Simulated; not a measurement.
# C3H5BrSi: reading failed and doubtful runs

Aim: try 3 inputs for C3H5BrSi as typed, read how each ends, and find what has to change.

Program: an electronic-structure code, Gaussian basis. Level of theory: the settings change from run to run. These are calculated values, not measurements.

## Step 1: The relaxed structure

An earlier PBE0-D4 in a triple-zeta def2 set relaxation fixed the geometry.

SMILES `C=C1[SiH2]C1Br`, 10 atoms, charge 0, spin multiplicity 1.

Atoms are counted from 1 here; the program's logs count them from 0.

Bond lengths: C1–C2 1.321 Å, C1–H6 1.084 Å, C1–H7 1.088 Å, C2–Si3 1.823 Å, C2–C4 1.493 Å, Si3–C4 1.870 Å, Si3–H8 1.480 Å, Si3–H9 1.477 Å, C4–Br5 1.930 Å, C4–H10 1.088 Å. Angles: C2–C1–H6 121.5°, C2–C1–H7 121.3°, H6–C1–H7 117.2°, C1–C2–Si3 154.0°, C1–C2–C4 136.1°, Si3–C2–C4 67.8°, C2–Si3–C4 47.7°, C2–Si3–H8 122.1°, C2–Si3–H9 118.1°, C4–Si3–H8 118.5°, C4–Si3–H9 119.3°, H8–Si3–H9 114.9°, C2–C4–Si3 64.5°, C2–C4–Br5 119.1°, C2–C4–H10 115.6°, Si3–C4–Br5 125.7°, Si3–C4–H10 116.9°, Br5–C4–H10 108.8°.

Coordinates:

```xyz
10

C     0.0542    1.7450    0.2522
C     0.1768    0.4327    0.1683
Si    0.0855   -1.2664    0.8237
C     0.0939   -0.5873   -0.9184
Br   -1.4144   -0.5573   -2.1218
H     0.0950    2.2579    1.2068
H    -0.1054    2.3554   -0.6337
H     1.2842   -1.9878    1.3057
H    -1.1897   -1.7137    1.4189
H     1.0031   -0.7298   -1.4986
```

## Step 2: Input 1

File in.yaml:

```yaml
crystal:
  periodic: [true, true, true]
  atoms:
    - {symbol: C, position_ang: [0.054211, 1.744991, 0.252176]}
    - {symbol: C, position_ang: [0.176765, 0.432722, 0.168308]}
    - {symbol: Si, position_ang: [0.085517, -1.266378, 0.823660]}
    - {symbol: C, position_ang: [0.093927, -0.587261, -0.918414]}
    - {symbol: Br, position_ang: [-1.414421, -0.557295, -2.121823]}
    - {symbol: H, position_ang: [0.094983, 2.257895, 1.206781]}
    - {symbol: H, position_ang: [-0.105417, 2.355442, -0.633709]}
    - {symbol: H, position_ang: [1.284211, -1.987836, 1.305734]}
    - {symbol: H, position_ang: [-1.189690, -1.713678, 1.418906]}
    - {symbol: H, position_ang: [1.003113, -0.729804, -1.498618]}
basis:
  gaussian: {orbitals: def2-mTZVPP}
magnetization: {spin_polarized: true, initial_magnetization: 0}
hamiltonian: {xc: {name: B3LYP}, dispersion: d4}
output: {forces: true}
```

Started as:

```console
$ dft run in.yaml --threads 4 --pin off --events-out ev --progress --plain --max-ram 10444MiB
```

Standard output:

```text
Error: YAML parse error: error: line 2 column 3: crystal: missing field `lattice` (a structure is typed as `lattice` and `atoms`, a molecule's as `atoms` in Å alone, or read from a run's directory, `checkpoint`)
 --> <input>:2:3
  |
1 | crystal:
2 |   periodic: [true, true, true]
  |   ^ crystal: missing field `lattice` (a structure is typed as `lattice` and `atoms`, a molecule's as `atoms` in Å alone, or read from a run's directory, `checkpoint`)
3 |   atoms:
4 |     - {symbol: C, position_ang: [0.054211, 1.744991, 0.252176]}
  |
```

It took 0.05 s on 4 threads of Arm Neoverse V2, shared host.

What is wrong: Refused before any calculation. The molecule is marked periodic without a cell. Fix: set periodic to false, or give a lattice.

## Step 3: Input 2

File in.yaml:

```yaml
crystal:
  periodic: [false, false, false]
  atoms:
    - {symbol: C, position_ang: [0.102445, 3.297556, 0.476544]}
    - {symbol: C, position_ang: [0.334038, 0.817727, 0.318055]}
    - {symbol: Si, position_ang: [0.161605, -2.393109, 1.556493]}
    - {symbol: C, position_ang: [0.177497, -1.109763, -1.735553]}
    - {symbol: Br, position_ang: [-2.672870, -1.053135, -4.009666]}
    - {symbol: H, position_ang: [0.179492, 4.266805, 2.280487]}
    - {symbol: H, position_ang: [-0.199210, 4.451141, -1.197537]}
    - {symbol: H, position_ang: [2.426808, -3.756467, 2.467481]}
    - {symbol: H, position_ang: [-2.248190, -3.238383, 2.681345]}
    - {symbol: H, position_ang: [1.895609, -1.379129, -2.831978]}
basis:
  gaussian: {orbitals: def2-mTZVP, point_charges: [{charge: 2.00, position_ang: [4.947, -0.230, -0.015]}]}
hamiltonian: {xc: {name: BHLYP}}
output: {forces: true}
```

Launched as before.

Standard output:

```text
Functional definition: BHLYP
  name "BHLYP"
  cite "Becke, J. Chem. Phys. 98, 1372 (1993) doi:10.1063/1.464304"
  cite "Becke, Phys. Rev. A 38, 3098 (1988) doi:10.1103/PhysRevA.38.3098"
  cite "Lee, Yang & Parr, Phys. Rev. B 37, 785 (1988) doi:10.1103/PhysRevB.37.785"
  parameter a = 0.5
  exchange = (1 - a)*b88_x + a*exact_x
  correlation = lyp_c
1204 factors; integrals over basis functions are off by at most 2.6e-4 eV
mean field evaluation 1: about -81051.2082 eV, gradient 6.2e1 eV
mean field evaluation 2: about -80798.6443 eV, gradient 1.5e2 eV
mean field evaluation 4: about -81043.0443 eV, gradient 6.6e1 eV
mean field evaluation 8: about -81072.9486 eV, gradient 1.4e1 eV
mean field evaluation 16: about -81074.9713 eV, gradient 2.1e-2 eV
mean field evaluation 32: about -81074.9107 eV, gradient 5.0e-1 eV
mean field -81074.97132280 eV, -2979.4502415237 hartree, gradient 4.5e-6 eV, S^2 0.000000; 6 other end points of the search recorded, 0 dependent functions left out
the calculation of the forces begins
reference -81074.97164230 eV, -2979.4502532650 hartree; 36, 36 occupied and 94, 94 virtual orbitals, 1204 factors
Total energy: -81074.97164230 eV, -2979.4502532650 hartree
Atom 0 at     0.102445     3.297556     0.476544 Å, force     0.093998     1.280947     0.021536 eV/Å
Atom 1 at     0.334038     0.817727     0.318055 Å, force    -0.065464     1.252095    -0.008722 eV/Å
Atom 2 at     0.161605    -2.393109     1.556493 Å, force    -0.435702    -1.246628     1.124359 eV/Å
Atom 3 at     0.177497    -1.109763    -1.735553 Å, force     1.966622    -0.050854    -1.929227 eV/Å
Atom 4 at    -2.672870    -1.053135    -4.009666 Å, force     1.038091    -0.020080     0.750677 eV/Å
Atom 5 at     0.179492     4.266805     2.280487 Å, force    -0.231188    -1.414585    -3.228900 eV/Å
Atom 6 at    -0.199210     4.451141    -1.197537 Å, force     0.355990    -1.734317     3.037095 eV/Å
Atom 7 at     2.426808    -3.756467     2.467481 Å, force    -1.556184     1.121299    -0.692446 eV/Å
Atom 8 at    -2.248190    -3.238383     2.681345 Å, force     1.926671     0.548963    -0.800739 eV/Å
Atom 9 at     1.895609    -1.379129    -2.831978 Å, force    -2.713281     0.398465     1.794289 eV/Å
Dipole moment:    -0.953834     0.967130     0.505177 e Å
```

Wall time 6.5 s (4 threads of Arm Neoverse V2, shared host); peak memory 0.31 GiB.

Diagnosis: It ended without an error, which proves nothing about the input. The coordinates are in bohr but typed as ångström. The shortest distance is 2.05 Å (C1–H6), against 1.08 Å in the relaxed molecule. Its energy is no property of the relaxed molecule. Cure: take the coordinates from the file in ångström, and remove the point charge.

## Step 4: Input 3

File in.yaml:

```yaml
crystal:
  periodic: [false, false, false]
  atoms:
    - {symbol: C, position_ang: [0.054211, 1.744991, 0.252176]}
    - {symbol: C, position_ang: [0.176765, 0.432722, 0.168308]}
    - {symbol: Si, position_ang: [0.085517, -1.266378, 0.823660]}
    - {symbol: C, position_ang: [0.093927, -0.587261, -0.918414]}
    - {symbol: Br, position_ang: [-1.414421, -0.557295, -2.121823]}
    - {symbol: H, position_ang: [0.094983, 2.257895, 1.206781]}
    - {symbol: H, position_ang: [-0.105417, 2.355442, -0.633709]}
    - {symbol: H, position_ang: [1.284211, -1.987836, 1.305734]}
    - {symbol: H, position_ang: [-1.189690, -1.713678, 1.418906]}
    - {symbol: H, position_ang: [1.003113, -0.729804, -1.498618]}
basis:
  gaussian: {orbitals: pcseg-2}
magnetization: {spin_polarized: true, initial_magnetization: 6}
hamiltonian: {xc: {name: HF}}
```

Same command.

Standard output:

```text
Functional definition: HF
  name "HF"
  cite "Fock, Z. Phys. 61, 126 (1930) doi:10.1007/BF01340294"
  parent pbe
  exchange = exact_x
  correlation = 0
1791 factors; their error is unknown
mean field evaluation 1: about -81003.8688 eV, gradient 3.5e1 eV
mean field evaluation 2: about -81002.9646 eV, gradient 4.5e1 eV
mean field evaluation 4: about -81014.9137 eV, gradient 4.4e0 eV
mean field evaluation 8: about -81015.8129 eV, gradient 7.7e-1 eV
mean field evaluation 16: about -81015.9219 eV, gradient 1.4e-1 eV
mean field evaluation 32: about -81017.6837 eV, gradient 8.1e-5 eV
mean field evaluation 64: about -81017.5521 eV, gradient 1.1e-1 eV
mean field evaluation 96: about -81016.1023 eV, gradient 6.9e0 eV
mean field evaluation 128: about -81015.5779 eV, gradient 5.0e0 eV
mean field evaluation 160: about -81016.4815 eV, gradient 5.4e0 eV
mean field evaluation 192: about -81016.4802 eV, gradient 2.4e0 eV
mean field evaluation 224: about -81016.2117 eV, gradient 3.2e0 eV
mean field evaluation 256: about -81012.3966 eV, gradient 1.7e1 eV
mean field evaluation 288: about -81015.1012 eV, gradient 5.0e0 eV
mean field evaluation 320: about -81017.2899 eV, gradient 9.8e-1 eV
mean field evaluation 352: about -81015.1992 eV, gradient 3.2e0 eV
mean field evaluation 384: about -81015.9112 eV, gradient 3.0e-1 eV
mean field evaluation 416: about -81017.6837 eV, gradient 1.1e-3 eV
mean field -81017.68373411 eV, -2977.3449614701 hartree, gradient 1.3e-5 eV, S^2 12.058360; 3 other end points of the search recorded, 0 dependent functions left out
reference -81017.68373411 eV, -2977.3449614701 hartree; 39, 33 occupied and 198, 204 virtual orbitals, 1791 factors
Total energy: -81017.68373411 eV, -2977.3449614701 hartree
```

Run time: 61 s. Hardware: 4 threads of Arm Neoverse V2, shared host; peak memory 1.4 GiB.

Diagnosis: It ended without an error, which proves nothing about the input. The spin is set far too high for this molecule. It asks for 6 unpaired electrons; the ground state has 0. Its energy belongs to an excited spin state, not the ground state. To mend it, set initial_magnetization back to that of the ground state.

## Step 5: How the tries ended

```tsv
input	level	ended	cause	time
1	B3LYP/def2-mTZVPP	refused	the molecule is marked periodic without a cell	0.05 s
2	BHLYP/def2-mTZVP	converged	the coordinates are in bohr but typed as ångström	6.5 s
3	HF/pcseg-2	converged	the spin is set far too high for this molecule	61 s
```

**Reading.** 1 refused, 2 converged. A refusal costs next to no computing time. The dangerous case is the input that converges on a wrong geometry, charge, spin, basis or grid: often only a look at the input shows it.
